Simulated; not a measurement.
# C2H11GaGeOSi: single points with varied inputs, part 2 of 2

Gaussian basis; the settings change from run to run. The steps go on from the part before.

### Step 6. wPBEh/def2-SVP

This run has atoms shaken by 0.08 Å, a point charge of 0.50 e beside it, high accuracy.

Input file in.yaml:

```yaml
crystal:
  periodic: [false, false, false]
  atoms:
    - {symbol: C, position_ang: [1.553543, 0.179127, 1.281395]}
    - {symbol: C, position_ang: [0.674577, -0.760732, 0.458706]}
    - {symbol: Ga, position_ang: [1.574188, -2.219980, -0.590311]}
    - {symbol: O, position_ang: [0.367583, -0.268703, -0.986062]}
    - {symbol: Si, position_ang: [-0.533430, 1.119095, -1.084220]}
    - {symbol: Ge, position_ang: [-2.596588, 1.167118, 0.209159]}
    - {symbol: H, position_ang: [2.358260, 0.291029, 0.779072]}
    - {symbol: H, position_ang: [1.542111, -0.526920, 2.074517]}
    - {symbol: H, position_ang: [1.119800, 0.928366, 1.496272]}
    - {symbol: H, position_ang: [-0.186971, -1.143215, 0.843569]}
    - {symbol: H, position_ang: [3.005751, -2.167138, -1.036965]}
    - {symbol: H, position_ang: [0.635596, -3.576729, -1.194635]}
    - {symbol: H, position_ang: [0.361666, 2.356591, -0.927280]}
    - {symbol: H, position_ang: [-1.005132, 1.169663, -2.644196]}
    - {symbol: H, position_ang: [-3.136431, -0.134828, 0.209780]}
    - {symbol: H, position_ang: [-3.465092, 2.309652, -0.232407]}
    - {symbol: H, position_ang: [-2.311086, 1.134765, 1.677989]}
basis:
  gaussian: {orbitals: def2-SVP, point_charges: [{charge: 0.50, position_ang: [6.018, -0.749, -0.978]}]}
hamiltonian: {xc: {name: wPBEh}}
accuracy: high
output: {forces: true}
```

Run with:

```bash
$ dft run in.yaml --threads 2 --pin off --events-out ev --progress --plain --max-ram 32768MiB --backend cpu
```

The program printed:

```text
Functional definition: wPBEh
  name "wPBEh"
  cite "Heyd, Scuseria & Ernzerhof, J. Chem. Phys. 118, 8207 (2003) doi:10.1063/1.1564060"
  cite "Krukau, Vydrov, Izmaylov & Scuseria, J. Chem. Phys. 125, 224106 (2006) doi:10.1063/1.2404663"
  cite "Heyd & Scuseria, J. Chem. Phys. 120, 7274 (2004) doi:10.1063/1.1668634"
  cite "Ernzerhof & Perdew, J. Chem. Phys. 109, 3313 (1998) doi:10.1063/1.476928"
  cite "Perdew, Burke & Ernzerhof, Phys. Rev. Lett. 77, 3865 (1996) doi:10.1103/PhysRevLett.77.3865"
  parent pbe
  parameter a = 0.25
  parameter omega = 0.11/bohr
  exchange = wpbe_x - a*pbe_x_sr(omega) + a*exact_x_sr(omega)
  correlation = pbe_c
4068 factors; integrals over basis functions are off by at most 2.5e-8 eV
150 factors; integrals over basis functions are off by at most 2.1e-9 eV
mean field evaluation 1: about -121021.9780 eV, gradient 6.0e1 eV
mean field evaluation 2: about -121012.8311 eV, gradient 8.9e1 eV
mean field evaluation 4: about -121029.5590 eV, gradient 5.0e0 eV
mean field evaluation 8: about -121029.8922 eV, gradient 8.7e-1 eV
mean field evaluation 16: about -121029.8945 eV, gradient 3.2e-4 eV
mean field -121029.89453609 eV, -4447.7665871922 hartree, gradient 7.9e-8 eV, S^2 0.000000; 0 other end points of the search recorded, 0 dependent functions left out
the calculation of the forces begins
reference -121029.89454118 eV, -4447.7665873793 hartree; 54, 54 occupied and 125, 125 virtual orbitals, 4068 factors
Total energy: -121029.89454118 eV, -4447.7665873793 hartree
Atom 0 at     1.553543     0.179127     1.281395 Å, force    -1.808325   -12.262514    -1.281676 eV/Å
Atom 1 at     0.674577    -0.760732     0.458706 Å, force     3.432683     0.800400    -3.849884 eV/Å
Atom 2 at     1.574188    -2.219980    -0.590311 Å, force    -2.464200    -1.347041    -0.245119 eV/Å
Atom 3 at     0.367583    -0.268703    -0.986062 Å, force     0.527212    -0.969742     1.950961 eV/Å
Atom 4 at    -0.533430     1.119095    -1.084220 Å, force    -1.123641     1.465193    -2.481330 eV/Å
Atom 5 at    -2.596588     1.167118     0.209159 Å, force     2.094366     1.541605    -0.168621 eV/Å
Atom 6 at     2.358260     0.291029     0.779072 Å, force     6.516614     0.974600    -3.101862 eV/Å
Atom 7 at     1.542111    -0.526920     2.074517 Å, force     1.219671    -0.153530     1.869646 eV/Å
Atom 8 at     1.119800     0.928366     1.496272 Å, force    -6.073163    11.107717     3.343238 eV/Å
Atom 9 at    -0.186971    -1.143215     0.843569 Å, force    -3.070998    -0.655917     1.612529 eV/Å
Atom 10 at     3.005751    -2.167138    -1.036965 Å, force     1.307379     0.281042    -0.317699 eV/Å
Atom 11 at     0.635596    -3.576729    -1.194635 Å, force     0.920745     1.467426     0.692583 eV/Å
Atom 12 at     0.361666     2.356591    -0.927280 Å, force    -0.367573    -0.495801     0.191068 eV/Å
Atom 13 at    -1.005132     1.169663    -2.644196 Å, force     0.503586    -0.034502     1.680378 eV/Å
Atom 14 at    -3.136431    -0.134828     0.209780 Å, force    -1.506024    -2.673342    -0.714473 eV/Å
Atom 15 at    -3.465092     2.309652    -0.232407 Å, force    -0.382855     0.324095    -0.131458 eV/Å
Atom 16 at    -2.311086     1.134765     1.677989 Å, force     0.325601     0.661385     0.972897 eV/Å
Dipole moment:    -0.309063     0.276118     0.513201 e Å
```

Wall time 24 s (2 threads of AMD EPYC 7R13, shared host); peak memory 1.4 GiB.

Largest force 13.094 eV/Å, dipole 3.17 D.

### Step 7. revPBE0/def2-SVPD

Set apart from the defaults: multiplicity 3, coordinates scaled by 1.05, density fitting with cc-pVTZ-jkfit.

Input file in.yaml:

```yaml
crystal:
  periodic: [false, false, false]
  atoms:
    - {symbol: C, position_ang: [1.551806, 0.065243, 1.305504]}
    - {symbol: C, position_ang: [0.692669, -0.865420, 0.360881]}
    - {symbol: Ga, position_ang: [1.575571, -2.426909, -0.698705]}
    - {symbol: O, position_ang: [0.422350, -0.207122, -0.994644]}
    - {symbol: Si, position_ang: [-0.557304, 1.206672, -1.246497]}
    - {symbol: Ge, position_ang: [-2.593764, 1.158351, 0.212438]}
    - {symbol: H, position_ang: [2.558772, 0.334070, 0.825973]}
    - {symbol: H, position_ang: [1.763476, -0.476670, 2.295260]}
    - {symbol: H, position_ang: [1.005162, 1.046473, 1.561541]}
    - {symbol: H, position_ang: [-0.316432, -1.125313, 0.848167]}
    - {symbol: H, position_ang: [3.164133, -2.263537, -1.106877]}
    - {symbol: H, position_ang: [0.629395, -3.641081, -1.281743]}
    - {symbol: H, position_ang: [0.246148, 2.517023, -0.953272]}
    - {symbol: H, position_ang: [-0.946959, 1.195045, -2.755275]}
    - {symbol: H, position_ang: [-3.424253, -0.214628, 0.028340]}
    - {symbol: H, position_ang: [-3.562238, 2.391782, -0.176320]}
    - {symbol: H, position_ang: [-2.208509, 1.306009, 1.775219]}
basis:
  gaussian: {orbitals: def2-SVPD, fitting: {mean_field: cc-pVTZ-jkfit}}
magnetization: {spin_polarized: true, initial_magnetization: 2}
hamiltonian: {xc: {name: revPBE0}}
```

The command is unchanged.

The program printed:

```text
Functional definition: revPBE0
  name "revPBE0"
  cite "Zhang & Yang, Phys. Rev. Lett. 80, 890 (1998) doi:10.1103/PhysRevLett.80.890"
  cite "Adamo & Barone, J. Chem. Phys. 110, 6158 (1999) doi:10.1063/1.478522"
  cite "Perdew, Burke & Ernzerhof, Phys. Rev. Lett. 77, 3865 (1996) doi:10.1103/PhysRevLett.77.3865"
  parameter a = 0.25
  parameter kappa = 1.245
  parameter beta = 0.06672455060314922
  exchange = (1 - a)*pbe_x(kappa = kappa, mu = beta*pi^2/3) + a*exact_x
  correlation = pbe_c(beta = beta)
1102 factors; integrals over basis functions are off by at most 1.5e-1 eV
mean field evaluation 1: about -121027.3144 eV, gradient 4.7e1 eV
mean field evaluation 2: about -120906.3292 eV, gradient 1.5e2 eV
mean field evaluation 4: about -121034.4848 eV, gradient 2.4e1 eV
mean field evaluation 8: about -121038.9784 eV, gradient 2.6e0 eV
mean field evaluation 16: about -121039.1674 eV, gradient 1.2e-2 eV
mean field evaluation 32: about -121038.9522 eV, gradient 1.3e0 eV
mean field -121039.16742892 eV, -4448.1073597183 hartree, gradient 3.5e-5 eV, S^2 2.005209; 4 other end points of the search recorded, 0 dependent functions left out
reference -121039.16749549 eV, -4448.1073621650 hartree; 55, 53 occupied and 196, 198 virtual orbitals, 1102 factors
Total energy: -121039.16749549 eV, -4448.1073621650 hartree
```

It took 40 s on 2 threads of AMD EPYC 7R13, shared host; peak memory 1.1 GiB.

⟨S²⟩ 2.005.

### Step 8. revPBE0/def2-TZVP

Options: the search for lower states set to light.

Input file in.yaml:

```yaml
crystal:
  periodic: [false, false, false]
  atoms:
    - {symbol: C, position_ang: [1.477910, 0.062137, 1.243337]}
    - {symbol: C, position_ang: [0.659685, -0.824209, 0.343696]}
    - {symbol: Ga, position_ang: [1.500544, -2.311341, -0.665434]}
    - {symbol: O, position_ang: [0.402238, -0.197259, -0.947280]}
    - {symbol: Si, position_ang: [-0.530766, 1.149211, -1.187140]}
    - {symbol: Ge, position_ang: [-2.470252, 1.103191, 0.202322]}
    - {symbol: H, position_ang: [2.436926, 0.318162, 0.786641]}
    - {symbol: H, position_ang: [1.679501, -0.453971, 2.185961]}
    - {symbol: H, position_ang: [0.957297, 0.996641, 1.487182]}
    - {symbol: H, position_ang: [-0.301364, -1.071727, 0.807778]}
    - {symbol: H, position_ang: [3.013460, -2.155749, -1.054168]}
    - {symbol: H, position_ang: [0.599424, -3.467697, -1.220708]}
    - {symbol: H, position_ang: [0.234426, 2.397165, -0.907878]}
    - {symbol: H, position_ang: [-0.901866, 1.138138, -2.624072]}
    - {symbol: H, position_ang: [-3.261193, -0.204408, 0.026990]}
    - {symbol: H, position_ang: [-3.392608, 2.277888, -0.167924]}
    - {symbol: H, position_ang: [-2.103342, 1.243818, 1.690684]}
basis:
  gaussian: {orbitals: def2-TZVP}
hamiltonian: {xc: {name: revPBE0}}
scf: {lower_state_search: light}
output: {forces: true}
```

Run with:

```bash
$ dft run in.yaml --threads 2 --pin off --events-out ev --progress --plain --max-ram 32768MiB --backend cuda --devices 0, --max-vram 18GiB
```

The program printed:

```text
Functional definition: revPBE0
  name "revPBE0"
  cite "Zhang & Yang, Phys. Rev. Lett. 80, 890 (1998) doi:10.1103/PhysRevLett.80.890"
  cite "Adamo & Barone, J. Chem. Phys. 110, 6158 (1999) doi:10.1063/1.478522"
  cite "Perdew, Burke & Ernzerhof, Phys. Rev. Lett. 77, 3865 (1996) doi:10.1103/PhysRevLett.77.3865"
  parameter a = 0.25
  parameter kappa = 1.245
  parameter beta = 0.06672455060314922
  exchange = (1 - a)*pbe_x(kappa = kappa, mu = beta*pi^2/3) + a*exact_x
  correlation = pbe_c(beta = beta)
2077 factors; their error is unknown
mean field evaluation 1: about -121056.2823 eV, gradient 6.6e1 eV
mean field evaluation 2: about -121042.4495 eV, gradient 1.0e2 eV
mean field evaluation 4: about -121064.4932 eV, gradient 6.6e0 eV
mean field evaluation 8: about -121065.0527 eV, gradient 4.2e-1 eV
mean field evaluation 16: about -121065.0529 eV, gradient 1.1e-4 eV
mean field -121065.05290937 eV, -4449.0586335792 hartree, gradient 2.9e-5 eV, S^2 0.000000; 0 other end points of the search recorded, 0 dependent functions left out
the calculation of the forces begins
reference -121065.05296645 eV, -4449.0586356768 hartree; 54, 54 occupied and 238, 238 virtual orbitals, 2077 factors
Total energy: -121065.05296645 eV, -4449.0586356768 hartree
Atom 0 at     1.477910     0.062137     1.243337 Å, force     0.087213     0.079536     0.111873 eV/Å
Atom 1 at     0.659685    -0.824209     0.343696 Å, force    -0.062085    -0.089047     0.077218 eV/Å
Atom 2 at     1.500544    -2.311341    -0.665434 Å, force     0.058771    -0.113957    -0.027526 eV/Å
Atom 3 at     0.402238    -0.197259    -0.947280 Å, force     0.021988    -0.000785    -0.126401 eV/Å
Atom 4 at    -0.530766     1.149211    -1.187140 Å, force    -0.025915     0.107049    -0.076358 eV/Å
Atom 5 at    -2.470252     1.103191     0.202322 Å, force    -0.092865     0.028456     0.029655 eV/Å
Atom 6 at     2.436926     0.318162     0.786641 Å, force     0.019211     0.011104     0.009014 eV/Å
Atom 7 at     1.679501    -0.453971     2.185961 Å, force     0.009743    -0.006258     0.026106 eV/Å
Atom 8 at     0.957297     0.996641     1.487182 Å, force     0.014747     0.010159     0.020068 eV/Å
Atom 9 at    -0.301364    -1.071727     0.807778 Å, force     0.005176    -0.010723     0.012050 eV/Å
Atom 10 at     3.013460    -2.155749    -1.054168 Å, force     0.053143    -0.010656    -0.018611 eV/Å
Atom 11 at     0.599424    -3.467697    -1.220708 Å, force    -0.025150    -0.048110    -0.021381 eV/Å
Atom 12 at     0.234426     2.397165    -0.907878 Å, force     0.008183     0.029089    -0.011117 eV/Å
Atom 13 at    -0.901866     1.138138    -2.624072 Å, force    -0.007233     0.006648    -0.032109 eV/Å
Atom 14 at    -3.261193    -0.204408     0.026990 Å, force    -0.029174    -0.031204    -0.002119 eV/Å
Atom 15 at    -3.392608     2.277888    -0.167924 Å, force    -0.030646     0.032007    -0.006822 eV/Å
Atom 16 at    -2.103342     1.243818     1.690684 Å, force    -0.005108     0.006692     0.036461 eV/Å
Dipole moment:    -0.018083     0.078340     0.259053 e Å
```

Wall time 11 s (1 × H100 (card shared with other runs) with 2 threads of AMD EPYC 7R13, shared host); peak host memory 0.96 GiB.

Largest force 0.163 eV/Å, dipole 1.30 D.

### Step 9. RPBE/6-31G

This run has charge -1, multiplicity 2, a grid of angular degree 11, a point charge of -1.00 e beside it, D3(BJ) dispersion, high accuracy.

Edit in.yaml of step 8 so:

```diff
@@ -21,5 +21,6 @@
 basis:
-  gaussian: {orbitals: def2-TZVP}
-hamiltonian: {xc: {name: revPBE0}}
-scf: {lower_state_search: light}
-output: {forces: true}
+  gaussian: {orbitals: 6-31G, final_grid: {core_spheres: 5, valence_spheres: 4, degree: 11}, point_charges: [{charge: -1.00, position_ang: [7.300, -0.390, 0.750]}]}
+total_charge: -1
+magnetization: {spin_polarized: true, initial_magnetization: 1}
+hamiltonian: {xc: {name: RPBE}, dispersion: d3bj}
+accuracy: high
```

Run with:

```bash
$ dft run in.yaml --threads 2 --pin off --events-out ev --progress --plain --max-ram 32768MiB --backend cpu
```

The program printed:

```text
Functional definition: RPBE
  name "RPBE"
  cite "Hammer, Hansen & Nørskov, Phys. Rev. B 59, 7413 (1999) doi:10.1103/PhysRevB.59.7413"
  cite "Perdew, Burke & Ernzerhof, Phys. Rev. Lett. 77, 3865 (1996) doi:10.1103/PhysRevLett.77.3865"
  parameter kappa = 0.804
  parameter beta = 0.06672455060314922
  exchange = rpbe_x(kappa = kappa, mu = beta*pi^2/3)
  correlation = pbe_c(beta = beta)
2774 factors; integrals over basis functions are off by at most 1.7e-8 eV
mean field evaluation 1: about -121039.6324 eV, gradient 3.2e1 eV
mean field evaluation 2: about -121028.8384 eV, gradient 5.5e1 eV
mean field evaluation 4: about -121043.9788 eV, gradient 3.8e0 eV
mean field evaluation 8: about -121044.0400 eV, gradient 4.4e-1 eV
mean field evaluation 16: about -121044.0434 eV, gradient 5.1e-4 eV
mean field evaluation 32: about -121041.4347 eV, gradient 7.8e0 eV
mean field -121044.04343344 eV, -4448.2865495796 hartree, gradient 3.7e-8 eV, S^2 0.752614; 6 other end points of the search recorded, 0 dependent functions left out
reference -121044.04344023 eV, -4448.2865498290 hartree; 55, 54 occupied and 65, 66 virtual orbitals, 2774 factors
Total energy: -121046.33172881 eV, -4448.3706428832 hartree
```

It took 8 s on 2 threads of AMD EPYC 7R13, shared host.

⟨S²⟩ 0.753.

### Step 10. wB97X/aug-cc-pVDZ

Set apart from the defaults: the search for lower states set to full.

Edit in.yaml of step 9 so:

```diff
@@ -21,6 +21,5 @@
 basis:
-  gaussian: {orbitals: 6-31G, final_grid: {core_spheres: 5, valence_spheres: 4, degree: 11}, point_charges: [{charge: -1.00, position_ang: [7.300, -0.390, 0.750]}]}
-total_charge: -1
-magnetization: {spin_polarized: true, initial_magnetization: 1}
-hamiltonian: {xc: {name: RPBE}, dispersion: d3bj}
-accuracy: high
+  gaussian: {orbitals: aug-cc-pVDZ}
+hamiltonian: {xc: {name: wB97X}}
+scf: {lower_state_search: full}
+output: {forces: true}
```

Launched as before.

The program printed:

```text
Functional definition: wB97X
  name "wB97X"
  cite "Chai & Head-Gordon, J. Chem. Phys. 128, 084106 (2008) doi:10.1063/1.2834918"
  cite "Becke, J. Chem. Phys. 107, 8554 (1997) doi:10.1063/1.475007"
  parameter omega = 0.3/bohr
  parameter cx = 0.157706
  parameter cx1 = 0.726479
  parameter cx2 = 1.04760
  parameter cx3 = -5.70635
  parameter cx4 = 13.2794
  parameter css1 = -4.33879
  parameter css2 = 18.2308
  parameter css3 = -31.7430
  parameter css4 = 17.2901
  parameter cos1 = 2.37031
  parameter cos2 = -11.3995
  parameter cos3 = 6.58405
  parameter cos4 = -3.78132
  # The coefficients of nought are those of the uniform gas.
  exchange = spin_sum(e_x_unif_sr(omega)*poly(b97_u_x, 1 - cx, cx1, cx2, cx3, cx4)) + cx*exact_x_sr(omega)
      + exact_x_lr(omega)
  correlation = spin_sum(e_c_pw_same_spin*poly(b97_u_same, 1, css1, css2, css3, css4))
      + integral(e_c_pw_opposite_spin*poly(b97_u_opposite, 1, cos1, cos2, cos3, cos4))
2712 factors; integrals over basis functions are off by at most 7.3e-4 eV
1054 factors; integrals over basis functions are off by at most 4.8e-6 eV
mean field evaluation 1: about -121067.1955 eV, gradient 5.5e1 eV
mean field evaluation 2: about -121067.2091 eV, gradient 5.5e1 eV
mean field evaluation 4: about -121073.9370 eV, gradient 8.6e0 eV
mean field evaluation 8: about -121074.0973 eV, gradient 5.9e-1 eV
mean field evaluation 16: about -121074.0985 eV, gradient 2.9e-4 eV
mean field -121074.09846629 eV, -4449.3910516647 hartree, gradient 3.9e-5 eV, S^2 0.000000; 0 other end points of the search recorded, 0 dependent functions left out
the calculation of the forces begins
reference -121074.09837721 eV, -4449.3910483911 hartree; 54, 54 occupied and 213, 213 virtual orbitals, 2712 factors
Total energy: -121074.09837721 eV, -4449.3910483911 hartree
Atom 0 at     1.477910     0.062137     1.243337 Å, force     0.016039     0.061695     0.046179 eV/Å
Atom 1 at     0.659685    -0.824209     0.343696 Å, force     0.137305    -0.306699    -0.116422 eV/Å
Atom 2 at     1.500544    -2.311341    -0.665434 Å, force     0.020408    -0.018089     0.017050 eV/Å
Atom 3 at     0.402238    -0.197259    -0.947280 Å, force     0.687617    -0.949604     0.007142 eV/Å
Atom 4 at    -0.530766     1.149211    -1.187140 Å, force    -0.779378     0.979061    -0.117044 eV/Å
Atom 5 at    -2.470252     1.103191     0.202322 Å, force    -0.067890    -0.001783     0.041650 eV/Å
Atom 6 at     2.436926     0.318162     0.786641 Å, force     0.187292     0.043502    -0.102529 eV/Å
Atom 7 at     1.679501    -0.453971     2.185961 Å, force     0.036444    -0.099623     0.172913 eV/Å
Atom 8 at     0.957297     0.996641     1.487182 Å, force    -0.094983     0.168275     0.047076 eV/Å
Atom 9 at    -0.301364    -1.071727     0.807778 Å, force    -0.220646    -0.024895     0.090759 eV/Å
Atom 10 at     3.013460    -2.155749    -1.054168 Å, force    -0.049923    -0.008804     0.015275 eV/Å
Atom 11 at     0.599424    -3.467697    -1.220708 Å, force     0.037986     0.040456     0.017441 eV/Å
Atom 12 at     0.234426     2.397165    -0.907878 Å, force     0.093348     0.125874     0.034639 eV/Å
Atom 13 at    -0.901866     1.138138    -2.624072 Å, force    -0.037737    -0.006819    -0.142037 eV/Å
Atom 14 at    -3.261193    -0.204408     0.026990 Å, force     0.010308    -0.004741    -0.006917 eV/Å
Atom 15 at    -3.392608     2.277888    -0.167924 Å, force     0.005565     0.005216    -0.006489 eV/Å
Atom 16 at    -2.103342     1.243818     1.690684 Å, force     0.018245    -0.003022     0.001315 eV/Å
Dipole moment:    -0.033538     0.086466     0.261249 e Å
```

Wall time 43 s (2 threads of AMD EPYC 7R13, shared host); peak memory 2 GiB.

Largest force 1.257 eV/Å, dipole 1.33 D.

### Step 11. All runs side by side

| level | charge | multiplicity | geometry | functions | energy (eV) | time |
| --- | --- | --- | --- | --- | --- | --- |
| wPBEh/def2-TZVPP | 0 | 3 | scaled | 385 | -121038.127 | 19 s |
| BHLYP/6-31G | 0 | 1 | shaken | 120 | -121046.114 | 6 s |
| PBE/def2-TZVPD | 0 | 1 | shaken | 364 | -121049.987 | 8 s |
| wPBEh/def2-SVPD | 0 | 1 | scaled | 251 | -121032.463 | 19 s |
| wPBEh/def2-SVP | 0 | 1 | shaken, point charge | 179 | -121029.895 | 24 s |
| revPBE0/def2-SVPD | 0 | 3 | scaled | 251 | -121039.167 | 40 s |
| revPBE0/def2-TZVP | 0 | 1 | relaxed | 292 | -121065.053 | 11 s |
| RPBE/6-31G | -1 | 2 | relaxed, point charge | 120 | -121046.332 | 8 s |
| wB97X/aug-cc-pVDZ | 0 | 1 | relaxed | 267 | -121074.098 | 43 s |

### Step 12. Summary of results

This closing draws on all 2 parts.

```
                                         quantity                    value
                                             runs                        9
                                         quickest         BHLYP/6-31G, 6 s
                                          slowest  wB97X/aug-cc-pVDZ, 43 s
spread of total energies, same state and geometry                   9.0 eV
                  dipole, same state and geometry           1.30 to 1.33 D
```

What this shows: Run time spans a factor of 7, from BHLYP/6-31G to wB97X/aug-cc-pVDZ. The jobs differ in tasks and options as well as level. Total energies at one charge and spin differ by 9 eV between levels, so only differences within one level mean anything. At the PBE0-D4/def2-TZVP geometry and in the same state, runs without warnings or point charges leave forces up to 1.26 eV/Å (wB97X/aug-cc-pVDZ), against 10.5 eV/Å where the atoms were moved.
